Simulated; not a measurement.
# InSe: two normal modes frozen in

Aim: map the energy of InSe (C2/m, No. 12; 4 atoms in the cell) over two coordinates, and find its wells, ridges and stiffness.

Computed with an electronic-structure code (DFT PBE, scalar-relativistic, plane waves, PAW, unless a step's input says otherwise).

3 further runs of the same task are left out: 3 set aside as unsound or not needed. Runs told in other sessions of the task aren't counted.

## Step 1: The system as given

Symmetry: C2/m, No. 12, monoclinic system. The conventional cell has a = 11.487 Å, b = 4.125 Å, c = 5.708 Å, α = 90.00°, β = 108.24°, γ = 90.00°. Around In (site symmetry m) lie 3 Se at 2.69 to 2.72 Å and 1 In at 2.83 Å. Se (site symmetry m) has 3 In at 2.69 to 2.72 Å in its first shell of neighbours.

Coordinates:

```
CELL_PARAMETERS angstrom
5.74189 -2.06238 -0.13064
5.74189 2.06238 -0.13064
-1.66235 0.00000 5.46037
ATOMIC_POSITIONS crystal
In 0.88790 0.88790 0.05330
In 0.11210 0.11210 0.94670
Se 0.66633 0.66633 0.69521
Se 0.33367 0.33367 0.30479
```

It is the result of an earlier relaxation at this level (volume 32.11 Å³/atom; gap on the mesh: 1.08 eV).

## Step 2: The zero of the map

input.yaml

```yaml
crystal:
  lattice:
    - [5.7418854575, -2.0623790766, -0.1306417848]
    - [5.7418854575, 2.0623790766, -0.1306417848]
    - [-1.6623467844, 0.0, 5.4603689881]
  atoms:
    - { symbol: In, position: [0.8879009556, 0.8879009556, 0.0533034054] }
    - { symbol: In, position: [0.1120990444, 0.1120990444, 0.9466965946] }
    - { symbol: Se, position: [0.6663292635, 0.6663292635, 0.6952062322] }
    - { symbol: Se, position: [0.3336707365, 0.3336707365, 0.3047937678] }
basis:
  ecutwfc: 420
kpoints:
  mp_grid: { grid: [8, 8, 6] }
hamiltonian:
  xc: pbe
  pseudopotentials: { kind: paw, paw: { folder: soft_1 } }
scf:
  occupations: { method: gaussian, width: 0.05 }
output:
  forces: true
  stress: true
  eigenvalues: true
```

Command:

```sh
dft run input.yaml --threads 2 --pin off --max-ram 4096MiB --backend cpu --events-out ev --progress --plain --runs-dir out
```

Standard output (excerpt; [...] marks lines left out):

```text
Warning: RAYON_NUM_THREADS=2 ignored (pool sized by the plan → 2); use --threads N
[...]
Pseudopotentials: kind: paw
Pseudopotential: In, paw, valence charge 13, recommended cutoff 420 eV (normal), <dir>
Pseudopotential: Se, paw, valence charge 16, recommended cutoff 420 eV (normal), <dir>
Functional definition: PBE
[...]
Crystal: 4 atoms, lattice volume = 128.427 Å³
Basis set: ecut = 420 eV, 2513 PW (Γ), exchange–correlation on 90×90×80 points (8 copies of the dense FFT grid, shifted against one another)
Bands: 35, of which v1, the nominal top of the filled ones, is band 29 counted from 1 (28 counted from 0)
Symmetry: 4 space group operations
Space group: C2/m (ITA 12), of the structure as read, at distance tolerance 5.0e-5 Å
k-points: 114 of 384
[...]
SCF iter   1: F=—  HF=-22137.031018 eV  |F-HF|=—  |Δ(HF+E_count)|=         —  Δρ=3.86e-2  dr2=3.68e0  ethr=3.10e-3  ⟨swp⟩=6.6  Hψ=16668  notcnv=0
[...]
SCF iter   8: F=-22135.968491 eV  HF=-22135.968490 eV  |F-HF|=1.64e-7  |Δ(HF+E_count)|=   8.41e-6  Δρ=7.46e-6  dr2=9.87e-8  ethr=1.72e-10  ⟨swp⟩=7.3  Hψ=21224  notcnv=0
[...]
SCF converged after 8 iterations
Free energy (F): -22135.968491 eV
[...]
E sigma→0 (E₀):  -22135.968491 eV
Fermi energy:    6.366831 eV
[...]
--- Forces (eV/Å), atoms counted from 1 ---
  atom   1  In     0.00070578     0.00000000     0.00040121
  atom   2  In    -0.00070578    -0.00000000    -0.00040121
  atom   3  Se     0.00050828    -0.00000000     0.00179668
  atom   4  Se    -0.00050828     0.00000000    -0.00179668
[...]
--- Stress (GPa, compression-positive) ---
        0.001222      -0.000000      -0.002485
       -0.000000      -0.002860       0.000000
       -0.002483       0.000000       0.017553
  P = ⅓ Tr σ = 0.0053 GPa (0.053 kbar)
--- Band table (eV; the first three rows and the last of 114) ---
[...]
```

Wall time 27 s (2 threads of Arm Neoverse N1, shared host); peak memory 0.64 GiB.

## Step 3: Zone-centre phonons by finite displacements

input.yaml, as its differences from that of step 2:

```diff
@@ -20,4 +20,8 @@
 output:
-  forces: true
-  stress: true
   eigenvalues: true
+phonons:
+  method: fd
+  supercell: [1, 1, 1]
+  amplitude: 0.02
+  eigenvectors: true
+  dielectric: false
```

Command:

```sh
dft run input.yaml --threads 2 --pin off --max-ram 4096MiB --backend cpu --events-out ev --progress --plain --runs-dir out
```

Standard output (excerpt; [...] marks lines left out):

```text
Warning: RAYON_NUM_THREADS=2 ignored (pool sized by the plan → 2); use --threads N
[...]
Pseudopotentials: kind: paw
Pseudopotential: In, paw, valence charge 13, recommended cutoff 420 eV (normal), <dir>
Pseudopotential: Se, paw, valence charge 16, recommended cutoff 420 eV (normal), <dir>
Functional definition: PBE
[...]
Crystal: 4 atoms, lattice volume = 128.427 Å³
Basis set: ecut = 420 eV, 2513 PW (Γ), exchange–correlation on 90×90×80 points (8 copies of the dense FFT grid, shifted against one another)
Bands: 35, of which v1, the nominal top of the filled ones, is band 29 counted from 1 (28 counted from 0)
Symmetry: 4 space group operations
k-points: 114 of 384
[...]
SCF iter   1: F=—  HF=-22137.031018 eV  |F-HF|=—  |Δ(HF+E_count)|=         —  Δρ=3.86e-2  dr2=3.68e0  ethr=3.10e-3  ⟨swp⟩=6.6  Hψ=16668  notcnv=0
[...]
Symmetry: 2 space group operations
[...]
  atom   1  In     0.00070864     0.00000000     0.00039670
  atom   2  In    -0.00070864    -0.00000000    -0.00039670
  atom   3  Se     0.00051572    -0.00000000     0.00178186
  atom   4  Se    -0.00051572     0.00000000    -0.00178186
[...]
--- Band table (eV; the first three rows and the last of 114) ---
[...]
--- Phonons: 8 displaced members + reference (amplitude 0.02 Å, Σ member SCF iterations 59) ---
  symmetry images taken by strict's conditions (phonons.symmetry_images: auto; settled by no image being taken that strict refuses)
  ASR residual: 3.365e-4 → 0.000e0 eV/Å²; symmetrization residual: 1.750e-3 eV/Å²
  largest component of a force at the reference: 1.8e-3 eV/Å
  ASR residual per site (eV/Å²): 2.95e-4 2.95e-4 3.37e-4 3.37e-4
  Γ frequencies (cm⁻¹): 0.00 0.00 0.00 61.81 69.61 129.10 130.79 152.57 153.59 158.78 179.84 213.25
  density of states and harmonic sums: on the 16×16×12 q-mesh, interpolated from the force constants of a 1×1×1 supercell (no non-analytic term)
  largest difference from the sums on the solved wave vectors: F 6.44e-1 eV, S 8.79e-4 and C_V 2.36e-4 eV/K
[...]
```

Wall time 7.3 min (2 threads of Arm Neoverse N1, shared host); peak memory 1 GiB.

Wavenumbers in cm⁻¹, from the file of eigenvectors (i: imaginary; no LO–TO term): 1: 0, 2: 0, 3: 0, 4: 62, 5: 70, 6: 129, 7: 131, 8: 153, 9: 154, 10: 159, 11: 180, 12: 213. Three modes near zero are the rigid translations.

## Step 4: Plan of the scan

The energy is mapped over two normal modes frozen in (zone-centre modes of the cell shown).

- amplitude of mode 4 (62 cm⁻¹), largest displacement: 7 values from −0.162 to 0.162 Å
- amplitude of mode 10 (159 cm⁻¹), largest displacement: 7 values from −0.121 to 0.121 Å

Nothing else is relaxed (the cell and all other modes fixed). Energies count from the relaxed high-symmetry cell. Points are written as (first, second).

The patterns, per unit of each coordinate (Å):

```
atom      x1     y1      z1     x2      y2     z2
 In1   0.105  0.000   0.994  0.000   0.519  0.000
 In2  -0.105  0.000  -0.994  0.000  -0.519  0.000
 Se3   0.753  0.000  -0.183  0.000   1.000  0.000
 Se4  -0.753  0.000   0.183  0.000  -1.000  0.000
```

Of the runs on the grid, 7 are shown in the steps below; the others differ only in the two coordinates.

## Step 5: Grid point (0.054 Å, −0.121 Å)

input.yaml

```yaml
crystal:
  lattice:
    - [5.7418854575, -2.0623790766, -0.1306417848]
    - [5.7418854575, 2.0623790766, -0.1306417848]
    - [-1.6623467844, 0.0, 5.4603689881]
  atoms:
    - { symbol: In, position: [0.9050618517, 0.8746037541, 0.0632303726] }
    - { symbol: In, position: [0.0949381483, 0.1253962459, 0.9367696274] }
    - { symbol: Se, position: [0.6989680332, 0.6402979268, 0.6935576746] }
    - { symbol: Se, position: [0.3010319668, 0.3597020732, 0.3064423254] }
basis:
  ecutwfc: 420
kpoints:
  mp_grid: { grid: [8, 8, 6] }
hamiltonian:
  xc: pbe
  pseudopotentials: { kind: paw, paw: { folder: soft_1 } }
scf:
  occupations: { method: gaussian, width: 0.05 }
output:
  forces: true
  stress: true
  eigenvalues: true
```

Command:

```sh
dft run input.yaml --threads 2 --pin off --max-ram 4096MiB --backend cpu --events-out ev --progress --plain --runs-dir out
```

Standard output (excerpt; [...] marks lines left out):

```text
Warning: RAYON_NUM_THREADS=2 ignored (pool sized by the plan → 2); use --threads N
[...]
Pseudopotentials: kind: paw
Pseudopotential: In, paw, valence charge 13, recommended cutoff 420 eV (normal), <dir>
Pseudopotential: Se, paw, valence charge 16, recommended cutoff 420 eV (normal), <dir>
Functional definition: PBE
[...]
Crystal: 4 atoms, lattice volume = 128.427 Å³
Basis set: ecut = 420 eV, 2513 PW (Γ), exchange–correlation on 90×90×80 points (8 copies of the dense FFT grid, shifted against one another)
Bands: 35, of which v1, the nominal top of the filled ones, is band 29 counted from 1 (28 counted from 0)
Symmetry: 2 space group operations
Space group: P-1 (ITA 2), of the structure as read, at distance tolerance 5.0e-5 Å
k-points: 196 of 384
[...]
SCF iter   1: F=—  HF=-22136.841722 eV  |F-HF|=—  |Δ(HF+E_count)|=         —  Δρ=3.83e-2  dr2=3.57e0  ethr=3.10e-3  ⟨swp⟩=6.6  Hψ=28993  notcnv=0
[...]
SCF iter   9: F=-22135.807257 eV  HF=-22135.807257 eV  |F-HF|=1.60e-8  |Δ(HF+E_count)|=   2.36e-7  Δρ=2.15e-6  dr2=6.32e-9  ethr=1.72e-10  ⟨swp⟩=8.7  Hψ=30332  notcnv=0
[...]
SCF converged after 9 iterations
Free energy (F): -22135.807257 eV
[...]
E sigma→0 (E₀):  -22135.807257 eV
Fermi energy:    6.364046 eV
[...]
--- Forces (eV/Å), atoms counted from 1 ---
  atom   1  In     0.17224763     0.70861743    -0.29429717
  atom   2  In    -0.17224763    -0.70861743     0.29429717
  atom   3  Se     0.11088063     0.92469817    -0.20308308
  atom   4  Se    -0.11088063    -0.92469817     0.20308308
[...]
--- Stress (GPa, compression-positive) ---
       -0.005660       2.007131      -0.493083
        2.007131       0.754435      -3.087921
       -0.493083      -3.087921       0.719243
  P = ⅓ Tr σ = 0.4893 GPa (4.893 kbar)
--- Band table (eV; the first three rows and the last of 196) ---
[...]
```

Wall time 49 s (2 threads of Arm Neoverse N1, shared host); peak memory 0.83 GiB.

On the map this point reads 161 meV.

## Step 6: Grid point (−0.054 Å, −0.121 Å)

input.yaml

```yaml
crystal:
  lattice:
    - [5.7418854575, -2.0623790766, -0.1306417848]
    - [5.7418854575, 2.0623790766, -0.1306417848]
    - [-1.6623467844, 0.0, 5.4603689881]
  atoms:
    - { symbol: In, position: [0.9011981571, 0.8707400595, 0.0433764382] }
    - { symbol: In, position: [0.0988018429, 0.1292599405, 0.9566235618] }
    - { symbol: Se, position: [0.6923606002, 0.6336904938, 0.6968547898] }
    - { symbol: Se, position: [0.3076393998, 0.3663095062, 0.3031452102] }
basis:
  ecutwfc: 420
kpoints:
  mp_grid: { grid: [8, 8, 6] }
hamiltonian:
  xc: pbe
  pseudopotentials: { kind: paw, paw: { folder: soft_1 } }
scf:
  occupations: { method: gaussian, width: 0.05 }
output:
  forces: true
  stress: true
  eigenvalues: true
```

Command:

```sh
dft run input.yaml --threads 2 --pin off --max-ram 4096MiB --backend cpu --events-out ev --progress --plain --runs-dir out
```

Standard output (excerpt; [...] marks lines left out):

```text
[...]
SCF converged after 9 iterations
Free energy (F): -22135.815360 eV
[...]
E sigma→0 (E₀):  -22135.815360 eV
Fermi energy:    6.375918 eV
[...]
--- Forces (eV/Å), atoms counted from 1 ---
  atom   1  In     0.16982425     0.66598587    -0.12452727
  atom   2  In    -0.16982425    -0.66598587     0.12452727
  atom   3  Se     0.18460713     0.88108207    -0.22773982
  atom   4  Se    -0.18460713    -0.88108207     0.22773982
[...]
--- Stress (GPa, compression-positive) ---
        0.621907       1.796465      -0.634761
        1.796464       1.042422      -3.129637
       -0.634761      -3.129637       0.907631
  P = ⅓ Tr σ = 0.8573 GPa (8.573 kbar)
--- Band table (eV; the first three rows and the last of 196) ---
[...]
```

Run time: 47 s. Hardware: 2 threads of Arm Neoverse N1, shared host; peak memory 0.83 GiB.

On the map this point reads 153 meV.

## Step 7: Grid point (0.162 Å, −0.121 Å)

input.yaml

```yaml
crystal:
  lattice:
    - [5.7418854575, -2.0623790766, -0.1306417848]
    - [5.7418854575, 2.0623790766, -0.1306417848]
    - [-1.6623467844, 0.0, 5.4603689881]
  atoms:
    - { symbol: In, position: [0.9089255463, 0.8784674487, 0.0830843069] }
    - { symbol: In, position: [0.0910744537, 0.1215325513, 0.9169156931] }
    - { symbol: Se, position: [0.7055754663, 0.6469053598, 0.6902605594] }
    - { symbol: Se, position: [0.2944245337, 0.3530946402, 0.3097394406] }
basis:
  ecutwfc: 420
kpoints:
  mp_grid: { grid: [8, 8, 6] }
hamiltonian:
  xc: pbe
  pseudopotentials: { kind: paw, paw: { folder: soft_1 } }
scf:
  occupations: { method: gaussian, width: 0.05 }
output:
  forces: true
  stress: true
  eigenvalues: true
```

Command:

```sh
dft run input.yaml --threads 2 --pin off --max-ram 4096MiB --backend cpu --events-out ev --progress --plain --runs-dir out
```

Standard output (excerpt; [...] marks lines left out):

```text
Warning: RAYON_NUM_THREADS=2 ignored (pool sized by the plan → 2); use --threads N
[...]
Pseudopotentials: kind: paw
Pseudopotential: In, paw, valence charge 13, recommended cutoff 420 eV (normal), <dir>
Pseudopotential: Se, paw, valence charge 16, recommended cutoff 420 eV (normal), <dir>
Functional definition: PBE
[...]
Crystal: 4 atoms, lattice volume = 128.427 Å³
Basis set: ecut = 420 eV, 2513 PW (Γ), exchange–correlation on 90×90×80 points (8 copies of the dense FFT grid, shifted against one another)
Bands: 35, of which v1, the nominal top of the filled ones, is band 29 counted from 1 (28 counted from 0)
Symmetry: 2 space group operations
Space group: P-1 (ITA 2), of the structure as read, at distance tolerance 5.0e-5 Å
k-points: 196 of 384
[...]
SCF iter   1: F=—  HF=-22136.768794 eV  |F-HF|=—  |Δ(HF+E_count)|=         —  Δρ=3.82e-2  dr2=3.55e0  ethr=3.10e-3  ⟨swp⟩=6.6  Hψ=28901  notcnv=0
[...]
SCF iter   9: F=-22135.746868 eV  HF=-22135.746868 eV  |F-HF|=1.82e-8  |Δ(HF+E_count)|=   2.31e-7  Δρ=2.26e-6  dr2=7.79e-9  ethr=1.72e-10  ⟨swp⟩=8.7  Hψ=30617  notcnv=0
[...]
SCF converged after 9 iterations
Free energy (F): -22135.746868 eV
[...]
E sigma→0 (E₀):  -22135.746868 eV
Fermi energy:    6.333117 eV
[...]
--- Forces (eV/Å), atoms counted from 1 ---
  atom   1  In     0.18006534     0.73143811    -0.46631672
  atom   2  In    -0.18006534    -0.73143811     0.46631672
  atom   3  Se     0.00919317     0.94384868    -0.15307091
  atom   4  Se    -0.00919317    -0.94384868     0.15307091
[...]
--- Stress (GPa, compression-positive) ---
       -0.749591       2.161125      -0.253226
        2.161125       0.387692      -2.928158
       -0.253226      -2.928158       0.327263
  P = ⅓ Tr σ = -0.0115 GPa (-0.115 kbar)
--- Band table (eV; the first three rows and the last of 196) ---
[...]
```

Wall time 48 s (2 threads of Arm Neoverse N1, shared host); peak memory 0.83 GiB.

On the map this point reads 222 meV.

[end of part 1 of 2]
